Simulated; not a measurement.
**La2O3: a O vacancy**

Aim: put a O vacancy into a supercell of La2O3 (P-3m1 host), relax it, and see where its spin, its levels and any extra charge sit.

Method: DFT PBE, scalar-relativistic, plane waves, PAW.

## Step 1: The starting structure

It takes space group P-3m1 (No. 164, trigonal). The conventional cell has a = 3.931 Å, b = 3.931 Å, c = 6.112 Å, α = 90.00°, β = 90.00°, γ = 120.00°. La (site symmetry 3m) is surrounded by 7 O at 2.36 to 2.72 Å. Around O (site symmetry 3m) lie 4 La at 2.36 to 2.44 Å. O (site symmetry -3m) is surrounded by 6 La at 2.72 Å.

Coordinates:

```cif
data_structure
_symmetry_space_group_name_H-M 'P-3m1'
_symmetry_Int_Tables_number 164
_cell_length_a 3.9308
_cell_length_b 3.9308
_cell_length_c 6.1120
_cell_angle_alpha 90.000
_cell_angle_beta 90.000
_cell_angle_gamma 120.000
_cell_volume 81.78
loop_
_atom_site_label
_atom_site_type_symbol
_atom_site_symmetry_multiplicity
_atom_site_Wyckoff_symbol
_atom_site_fract_x
_atom_site_fract_y
_atom_site_fract_z
_atom_site_occupancy
La1 La 2 d 0.33333 0.66667 0.75376 1
O1 O 2 d 0.33333 0.66667 0.35411 1
O2 O 1 a 0.00000 0.00000 0.00000 1
```

The runs take a perfect supercell of 60 atoms; the defect goes to fractional position (0.177, 0.344, 0.167).

## Step 2: The perfect supercell

Input file input.yaml:

```yaml
crystal:
  lattice:
    - [-5.896167, 3.404153, 6.111954]
    - [5.896167, -3.404153, 6.111954]
    - [5.896167, 10.21246, -6.111953]
  atoms:
    - { symbol: La, position: [0.376882, 0.543548, 0.166667] }
    - { symbol: La, position: [0.876882, 0.043548, 0.166667] }
    - { symbol: La, position: [0.710216, 0.376882, 0.333333] }
    - { symbol: La, position: [0.210216, 0.876882, 0.333333] }
    - { symbol: La, position: [0.043549, 0.210215, 0.5] }
    - { symbol: La, position: [0.543549, 0.710215, 0.5] }
    - { symbol: La, position: [0.376882, 0.043548, 0.666667] }
    - { symbol: La, position: [0.876882, 0.543548, 0.666667] }
    - { symbol: La, position: [0.710216, 0.876882, 0.833333] }
    - { symbol: La, position: [0.210216, 0.376882, 0.833333] }
    - { symbol: La, position: [0.043549, 0.710215, 0.0] }
    - { symbol: La, position: [0.543549, 0.210215, 0.0] }
    - { symbol: La, position: [0.289784, 0.123118, 0.166667] }
    - { symbol: La, position: [0.789784, 0.623118, 0.166667] }
    - { symbol: La, position: [0.623118, 0.956452, 0.333333] }
    - { symbol: La, position: [0.123118, 0.456452, 0.333333] }
    - { symbol: La, position: [0.956451, 0.789785, 0.5] }
    - { symbol: La, position: [0.456451, 0.289785, 0.5] }
    - { symbol: La, position: [0.289784, 0.623118, 0.666667] }
    - { symbol: La, position: [0.789784, 0.123118, 0.666667] }
    - { symbol: La, position: [0.623118, 0.456452, 0.833333] }
    - { symbol: La, position: [0.123118, 0.956452, 0.833333] }
    - { symbol: La, position: [0.956451, 0.289785, 0.0] }
    - { symbol: La, position: [0.456451, 0.789785, 0.0] }
    - { symbol: O, position: [0.177054, 0.343721, 0.166667] }
    - { symbol: O, position: [0.677054, 0.843721, 0.166667] }
    - { symbol: O, position: [0.510388, 0.177055, 0.333333] }
    - { symbol: O, position: [0.010388, 0.677055, 0.333333] }
    - { symbol: O, position: [0.843721, 0.010388, 0.5] }
    - { symbol: O, position: [0.343721, 0.510388, 0.5] }
    - { symbol: O, position: [0.177054, 0.843721, 0.666667] }
    - { symbol: O, position: [0.677054, 0.343721, 0.666667] }
    - { symbol: O, position: [0.510388, 0.677055, 0.833333] }
    - { symbol: O, position: [0.010388, 0.177055, 0.833333] }
    - { symbol: O, position: [0.843721, 0.510388, 0.0] }
    - { symbol: O, position: [0.343721, 0.010388, 0.0] }
    - { symbol: O, position: [0.489612, 0.322945, 0.166667] }
    - { symbol: O, position: [0.989612, 0.822945, 0.166667] }
    - { symbol: O, position: [0.822946, 0.156279, 0.333333] }
    - { symbol: O, position: [0.322946, 0.656279, 0.333333] }
    - { symbol: O, position: [0.156279, 0.989612, 0.5] }
    - { symbol: O, position: [0.656279, 0.489612, 0.5] }
    - { symbol: O, position: [0.489612, 0.822945, 0.666667] }
    - { symbol: O, position: [0.989612, 0.322945, 0.666667] }
    - { symbol: O, position: [0.822946, 0.656279, 0.833333] }
    - { symbol: O, position: [0.322946, 0.156279, 0.833333] }
    - { symbol: O, position: [0.156279, 0.489612, 0.0] }
    - { symbol: O, position: [0.656279, 0.989612, 0.0] }
    - { symbol: O, position: [0.0, 0.0, 0.0] }
    - { symbol: O, position: [0.5, 0.5, 0.0] }
    - { symbol: O, position: [0.333333, 0.833333, 0.166667] }
    - { symbol: O, position: [0.833333, 0.333333, 0.166667] }
    - { symbol: O, position: [0.666667, 0.666667, 0.333333] }
    - { symbol: O, position: [0.166667, 0.166667, 0.333333] }
    - { symbol: O, position: [0.0, 0.5, 0.5] }
    - { symbol: O, position: [0.5, 0.0, 0.5] }
    - { symbol: O, position: [0.333333, 0.333333, 0.666667] }
    - { symbol: O, position: [0.833333, 0.833333, 0.666667] }
    - { symbol: O, position: [0.666667, 0.166667, 0.833333] }
    - { symbol: O, position: [0.166667, 0.666667, 0.833333] }
basis:
  ecutwfc: 420
  fft_grid_basis: typed
kpoints:
  mp_grid: { grid: [2, 2, 2] }
hamiltonian:
  xc: pbe
  pseudopotentials: { kind: paw }
scf:
  occupations: { method: gaussian, width: 0.05 }
output:
  forces: true
  stress: false
  eigenvalues: true
  bader: false
  write_density: true
  volumetric_format: npy
```

On the command line:

```sh
$ dft run input.yaml --threads 8 --pin off --max-ram 16384MiB --backend cpu --events-out ev --progress --plain --runs-dir out
```

Output, shortened:

```text
Warning: the atoms were moved onto the symmetric positions of the space group found under crystal.symmetry.tolerance 1.0e-5 (fractional; no operation is sought that the atoms, as they stand in a round, miss by more than twice it, and no atom is moved by as much as it), and the run uses [...]
Warning: RAYON_NUM_THREADS=8 ignored (pool sized by the plan → 8); use --threads N
[...]
Pseudopotentials: kind: paw
Pseudopotential: La, paw, valence charge 11, recommended cutoff 420 eV (normal), La.paw
Pseudopotential: O, paw, valence charge 6, recommended cutoff 420 eV (normal), O.paw
Functional definition: PBE
[...]
Crystal: 60 atoms, lattice volume = 981.407 Å³
Basis set: ecut = 420 eV, 19233 PW (Γ), exchange–correlation on 128×128×180 points (8 copies of the dense FFT grid, shifted against one another)
[...]
SCF iter   1: F=—  HF=-170544.702946 eV  |F-HF|=—  |Δ(HF+E_count)|=         —  Δρ=2.32e-3  dr2=5.45e-2  ethr=1.77e-3  ⟨swp⟩=6.8  Hψ=8149  notcnv=0
[...]
SCF iter   8: F=-170544.721494 eV  HF=-170544.721493 eV  |F-HF|=4.39e-8  |Δ(HF+E_count)|=   4.08e-7  Δρ=1.28e-6  dr2=2.43e-8  ethr=2.08e-11  ⟨swp⟩=12.3  Hψ=7764  notcnv=0
[...]
SCF converged after 8 iterations
Free energy (F): -170544.721494 eV
[...]
E sigma→0 (E₀):  -170544.721494 eV
Fermi energy:    11.633116 eV
[...]
--- Forces (eV/Å), atoms counted from 1 ---
  atom   1  La     0.00008435    -0.00004870     0.01625517
  atom   2  La     0.00008435    -0.00004870     0.01625517
  atom   3  La     0.00008435    -0.00004870     0.01625517
  atom   4  La     0.00008435    -0.00004870     0.01625517
  atom   5  La     0.00008435    -0.00004870     0.01625517
  atom   6  La     0.00008435    -0.00004870     0.01625517
  atom   7  La     0.00008435    -0.00004870     0.01625517
  atom   8  La     0.00008435    -0.00004870     0.01625517
[...]
--- Band table (eV; the first three rows and the last of 6) ---
[...]
```

Wall time 21 s (8 threads of Arm Neoverse V2, shared host); peak memory 8.7 GiB.

## Step 3: Relaxing the defect cell

Atoms within 3.2 Å of the site are nudged at random by about 0.03 Å, and the nearest get small starting moments, so that symmetry and spin can break.

Changes to input.yaml since step 2:

```diff
@@ -6,3 +6,3 @@
   atoms:
-    - { symbol: La, position: [0.376882, 0.543548, 0.166667] }
+    - { symbol: La, position: [0.380763928, 0.5405342336, 0.167091609], spin: 0.5 }
     - { symbol: La, position: [0.876882, 0.043548, 0.166667] }
@@ -18,6 +18,6 @@
     - { symbol: La, position: [0.543549, 0.210215, 0.0] }
-    - { symbol: La, position: [0.289784, 0.123118, 0.166667] }
+    - { symbol: La, position: [0.287547738, 0.1208700535, 0.1646424614], spin: 0.5 }
     - { symbol: La, position: [0.789784, 0.623118, 0.166667] }
     - { symbol: La, position: [0.623118, 0.956452, 0.333333] }
-    - { symbol: La, position: [0.123118, 0.456452, 0.333333] }
+    - { symbol: La, position: [0.1249427356, 0.4546258202, 0.3336385365], spin: 0.5 }
     - { symbol: La, position: [0.956451, 0.789785, 0.5] }
@@ -28,5 +28,4 @@
     - { symbol: La, position: [0.123118, 0.956452, 0.833333] }
-    - { symbol: La, position: [0.956451, 0.289785, 0.0] }
+    - { symbol: La, position: [0.9618163873, 0.2915674355, -0.0012507768], spin: 0.5 }
     - { symbol: La, position: [0.456451, 0.789785, 0.0] }
-    - { symbol: O, position: [0.177054, 0.343721, 0.166667] }
     - { symbol: O, position: [0.677054, 0.843721, 0.166667] }
@@ -42,6 +41,6 @@
     - { symbol: O, position: [0.343721, 0.010388, 0.0] }
-    - { symbol: O, position: [0.489612, 0.322945, 0.166667] }
+    - { symbol: O, position: [0.4886744211, 0.3214739078, 0.1668462823] }
     - { symbol: O, position: [0.989612, 0.822945, 0.166667] }
     - { symbol: O, position: [0.822946, 0.156279, 0.333333] }
-    - { symbol: O, position: [0.322946, 0.656279, 0.333333] }
+    - { symbol: O, position: [0.3205688432, 0.6600890301, 0.3295959544] }
     - { symbol: O, position: [0.156279, 0.989612, 0.5] }
@@ -52,10 +51,10 @@
     - { symbol: O, position: [0.322946, 0.156279, 0.833333] }
-    - { symbol: O, position: [0.156279, 0.489612, 0.0] }
+    - { symbol: O, position: [0.1529319082, 0.4851566157, -0.0008559038] }
     - { symbol: O, position: [0.656279, 0.989612, 0.0] }
-    - { symbol: O, position: [0.0, 0.0, 0.0] }
+    - { symbol: O, position: [-0.002391938, -0.0032371042, 0.0021897465] }
     - { symbol: O, position: [0.5, 0.5, 0.0] }
     - { symbol: O, position: [0.333333, 0.833333, 0.166667] }
-    - { symbol: O, position: [0.833333, 0.333333, 0.166667] }
+    - { symbol: O, position: [0.8332383, 0.3374440805, 0.1670190958] }
     - { symbol: O, position: [0.666667, 0.666667, 0.333333] }
-    - { symbol: O, position: [0.166667, 0.166667, 0.333333] }
+    - { symbol: O, position: [0.1650598345, 0.1665112863, 0.3303381137] }
     - { symbol: O, position: [0.0, 0.5, 0.5] }
@@ -66,2 +65,4 @@
     - { symbol: O, position: [0.166667, 0.666667, 0.833333] }
+magnetization:
+  spin_polarized: true
 basis:
@@ -79,5 +80,10 @@
   stress: false
-  eigenvalues: true
+  eigenvalues: false
   bader: false
-  write_density: true
+  write_density: false
   volumetric_format: npy
+  populations: true
+relax:
+  adjacent_minimum: "off"
+  max_steps: 30
+  f_tol: 0.05
```

On the command line:

```sh
$ dft run input.yaml --threads 8 --pin off --max-ram 16384MiB --backend cpu --events-out ev --progress --plain --runs-dir out
```

Output:

```text
settings of this run that can trade accuracy for cost: output.eigenvalues: false. Do not mix this run's numbers with those of runs without the same settings; the input reference describes each key
Warning: RAYON_NUM_THREADS=8 ignored (pool sized by the plan → 8); use --threads N
La: projections on atomic orbitals take those of the free atom [Kr 4d10] 4f0 5s2 5p6 5d1 6s2, of charge +0.00 (hamiltonian.pseudopotentials.projection_atoms); the dataset's partial waves leave at most 1.9e-5 of an orbital's norm unspanned inside its sphere
Engine: dft, aarch64-unknown-linux-gnu
[... 4 set-up lines as earlier in the session ...]
  parameter kappa = 0.804
  parameter beta = 0.06672455060314922
  exchange = pbe_x(kappa = kappa, mu = beta*pi^2/3)
  correlation = pbe_c(beta = beta)
Crystal: 59 atoms, lattice volume = 981.407 Å³
Basis set: ecut = 420 eV, 19233 PW (Γ), exchange–correlation on 128×128×180 points (8 copies of the dense FFT grid, shifted against one another)
Bands: 297, of which v1, the nominal top of the filled ones, is band 237 counted from 1 (236 counted from 0)
Symmetry: 1 space group operations
Space group: P1 (ITA 1), of the structure as read, at distance tolerance 9.9e-5 Å
Magnetic group: BNS 1.1 (UNI 1), of the structure as read, at distance tolerance 9.9e-5 Å
k-points: 8
Non-local potential: La, projectors of the file, l = 0: 3, l = 1: 2, l = 2: 2, l = 3: 3
Non-local potential: O, projectors of the file, l = 0: 2, l = 1: 2, l = 2: 1
PAW form: soft (Blöchl's): semilocal exchange-correlation on the pseudo side does not see the compensation charge
PAW one-centre angular grid: La, 590 points (default); XC on 64 Gauss nodes
PAW one-centre angular grid: O, 110 points (default); XC on 64 Gauss nodes
Initial density: superposition of atomic densities (chi_scale 0.1, normalization cell, long waves kept (reshape's long-wave potential 0.32 eV rms))
Starting moments: Σ|m| = 2 μB on 4 of 59 sites
Initial wavefunctions: pseudopotential atomic-orbital guess
Functional: x = pbe(κ = 0.804, μ = 0.2195149727645171), c = pbe(β = 0.06672455060314922)
SCF iter   1: F=—  HF=-169979.447487 eV  |F-HF|=—  |Δ(HF+E_count)|=         —  Δρ=3.26e-2 (↑3.16e-2 ↓3.26e-2)  dr2=4.57e1  dr2_m=1.14e-1  M=0.000 μB ∫|m|=0.414 μB  β_m=0.30  ethr=3.10e-3  ⟨swp⟩=5.0  Hψ=20382  notcnv=0
Mixer restart at iter 1: flushing history
preconditioner: auto → Resta (q_TF=auto, 2.417 Å⁻¹)  ε∞=5.7  [insulator: Δε(μ)=0.690 eV  Ē_g=11.331 eV  σ=0.050 eV  W_gap=1.00  n_scr=236 (ndim 8)  ℏωp=24.5 eV  f_vac=0.000  D(μ)=0.00/eV (n_scr^D=0)  ε∞_Penn≈5.7]
spin=Collinear: Resta preconditioning applied to the charge; magnetization (m = ρ↑ − ρ↓) channel mixes plain (no charge-response kernel on spin).
SCF iter   2: F=—  HF=-169973.927134 eV  |F-HF|=—  |Δ(HF+E_count)|=    5.52e0  Δρ=1.48e-2 (↑1.41e-2 ↓1.48e-2)  dr2=1.20e1  dr2_m=6.11e-2  M=0.000 μB ∫|m|=0.259 μB  β_m=0.38  ethr=3.10e-3  ⟨swp⟩=5.0  Hψ=9534  notcnv=0  defer=860
SCF iter   3: F=—  HF=-169973.164486 eV  |F-HF|=—  |Δ(HF+E_count)|=   7.63e-1  Δρ=9.17e-3 (↑8.90e-3 ↓9.17e-3)  dr2=4.86e0  dr2_m=1.68e-2  M=0.000 μB ∫|m|=0.163 μB  β_m=0.61  ethr=2.54e-3  ⟨swp⟩=4.7  Hψ=5731  notcnv=0  defer=869
SCF iter   4: F=—  HF=-169972.983193 eV  |F-HF|=—  |Δ(HF+E_count)|=   1.81e-1  Δρ=2.79e-3 (↑2.74e-3 ↓2.79e-3)  dr2=3.35e-1  dr2_m=7.74e-4  M=-0.000 μB ∫|m|=0.042 μB  β_m=0.65  ethr=1.03e-3  ⟨swp⟩=8.4  Hψ=9520  notcnv=0  defer=867
SCF iter   5: F=—  HF=-169973.047736 eV  |F-HF|=—  |Δ(HF+E_count)|=   6.45e-2  Δρ=1.62e-3 (↑1.62e-3 ↓1.62e-3)  dr2=1.18e-1  dr2_m=2.62e-4  M=-0.000 μB ∫|m|=0.020 μB  β_m=0.67  ethr=7.07e-5  ⟨swp⟩=4.4  Hψ=8978  notcnv=0  defer=862
SCF iter   6: F=—  HF=-169973.087927 eV  |F-HF|=—  |Δ(HF+E_count)|=         —  Δρ=4.86e-4 (↑4.86e-4 ↓4.75e-4)  dr2=1.13e-2  dr2_m=1.14e-5  M=0.000 μB ∫|m|=0.012 μB  β_m=0.67  ethr=2.50e-5  ⟨swp⟩=3.2  Hψ=6751  notcnv=0  defer=861
[... 136 lines left out ...]
    - { symbol: O, position: [0.8428291848937027, 0.5120683224473427, -0.0005021604549634434] }
    - { symbol: O, position: [0.34484062099291524, 0.010532318214948766, 0.00010728659416915642] }
    - { symbol: O, position: [0.474565871858104, 0.32164357762493356, 0.16656993751684362] }
    - { symbol: O, position: [0.9914649096717227, 0.8258611536119408, 0.16658580875740303] }
    - { symbol: O, position: [0.8258464452743464, 0.15951705093745974, 0.3329234368074851] }
    - { symbol: O, position: [0.3158421498707949, 0.6449165818508414, 0.32898789374753246] }
    - { symbol: O, position: [0.1580658157183605, 0.9890035635856598, 0.5015869205264253] }
    - { symbol: O, position: [0.655843549072175, 0.4892601310519923, 0.4998026487400717] }
    - { symbol: O, position: [0.49046266127574534, 0.8224311428040095, 0.666226747869711] }
    - { symbol: O, position: [0.9907650355601951, 0.3226862838911235, 0.66685204152442] }
    - { symbol: O, position: [0.8230124224786157, 0.6539465845612742, 0.8314731355031977] }
    - { symbol: O, position: [0.32254087911320106, 0.15596745358901623, 0.833280530835581] }
    - { symbol: O, position: [0.15329594453277423, 0.4825410044476025, 0.0040787096938764145] }
    - { symbol: O, position: [0.6593710936201973, 0.9931250441912527, 0.00011752764068045929] }
    - { symbol: O, position: [0.0009771453048447512, -0.005502409878254858, -0.004609319123296581] }
    - { symbol: O, position: [0.49748407394845906, 0.4992799078318394, -0.0005764348534045697] }
    - { symbol: O, position: [0.33046794323388207, 0.8321623893844212, 0.16658606280521127] }
    - { symbol: O, position: [0.8206954555567734, 0.34067442957406247, 0.16649374197845956] }
    - { symbol: O, position: [0.6647205230265038, 0.6664542172334977, 0.3336567259962572] }
    - { symbol: O, position: [0.17227662100935787, 0.16573123495634184, 0.3376631992184668] }
    - { symbol: O, position: [-0.0007081129698708087, 0.4989934219671083, 0.4985121579100023] }
    - { symbol: O, position: [0.499711594774547, -0.006128278145650477, 0.4962887102084809] }
    - { symbol: O, position: [0.33506274157643445, 0.33513959242590724, 0.6681396273823135] }
    - { symbol: O, position: [0.8334887585346483, 0.8335792472800514, 0.6649670991774483] }
    - { symbol: O, position: [0.6672824084917115, 0.1671238431469183, 0.8345946967958313] }
    - { symbol: O, position: [0.16993893473274843, 0.6641054754808147, 0.8367881509868825] }
--- Löwdin populations: 59 sites ---
  site symbol       q [e]    m [muB]
     0     La     10.2579    -0.0001
     1     La     10.1460     0.0001
     2     La     10.1062     0.0000
     3     La     10.1049     0.0000
     4     La     10.1095     0.0000
     5     La     10.1019    -0.0000
     6     La     10.1055     0.0000
     7     La     10.1055     0.0000
     8     La     10.1095     0.0000
     9     La     10.1019    -0.0000
    10     La     10.1050     0.0000
    11     La     10.1063     0.0000
    12     La     10.2294     0.0000
    13     La     10.1157    -0.0000
    14     La     10.1131    -0.0000
    15     La     10.2305     0.0000
    16     La     10.1065     0.0000
    17     La     10.1083     0.0000
    18     La     10.1057     0.0000
    19     La     10.1057     0.0000
    20     La     10.1064     0.0000
    21     La     10.1083     0.0000
    22     La     10.2305     0.0000
    23     La     10.1131    -0.0000
    24      O      6.5143    -0.0000
    25      O      6.5027     0.0000
    26      O      6.5022     0.0000
    27      O      6.5057     0.0000
    28      O      6.5027     0.0000
    29      O      6.5109     0.0000
    30      O      6.5109     0.0000
    31      O      6.5057     0.0000
    32      O      6.5027     0.0000
    33      O      6.5021     0.0000
    34      O      6.5028     0.0000
    35      O      6.5055     0.0000
    36      O      6.5122     0.0000
    37      O      6.5140     0.0000
    38      O      6.5066     0.0000
    39      O      6.5113     0.0000
    40      O      6.5112    -0.0000
    41      O      6.5125     0.0000
    42      O      6.5124     0.0000
    43      O      6.5112     0.0000
    44      O      6.5112    -0.0000
    45      O      6.5066     0.0000
    46      O      6.5138     0.0000
    47      O      6.6681     0.0000
    48      O      6.6721    -0.0000
    49      O      6.6680    -0.0000
    50      O      6.6683    -0.0000
    51      O      6.6721    -0.0000
    52      O      6.6681     0.0000
    53      O      6.6728    -0.0000
    54      O      6.6797    -0.0000
    55      O      6.6771    -0.0000
    56      O      6.6770    -0.0000
    57      O      6.6727    -0.0000
    58      O      6.6797    -0.0000
  spilling = 0.002320 (of n_electrons = 474.000000)
settings of this run that can trade accuracy for cost: output.eigenvalues: false. Do not mix this run's numbers with those of runs without the same settings; the input reference describes each key
```

Wall time 8.2 min (8 threads of Arm Neoverse V2, shared host); peak memory 12 GiB.

| step | energy from step 1 (eV) | largest force component (eV/Å) |
| --- | --- | --- |
| 1 | 0.000 | 0.863 |
| 2 | 0.082 | 1.079 |
| 3 | -0.196 | 0.113 |
| 4 | -0.209 | 0.096 |
| 5 | -0.214 | 0.062 |
| 6 | -0.216 | 0.026 |

[end of part 1 of 3]
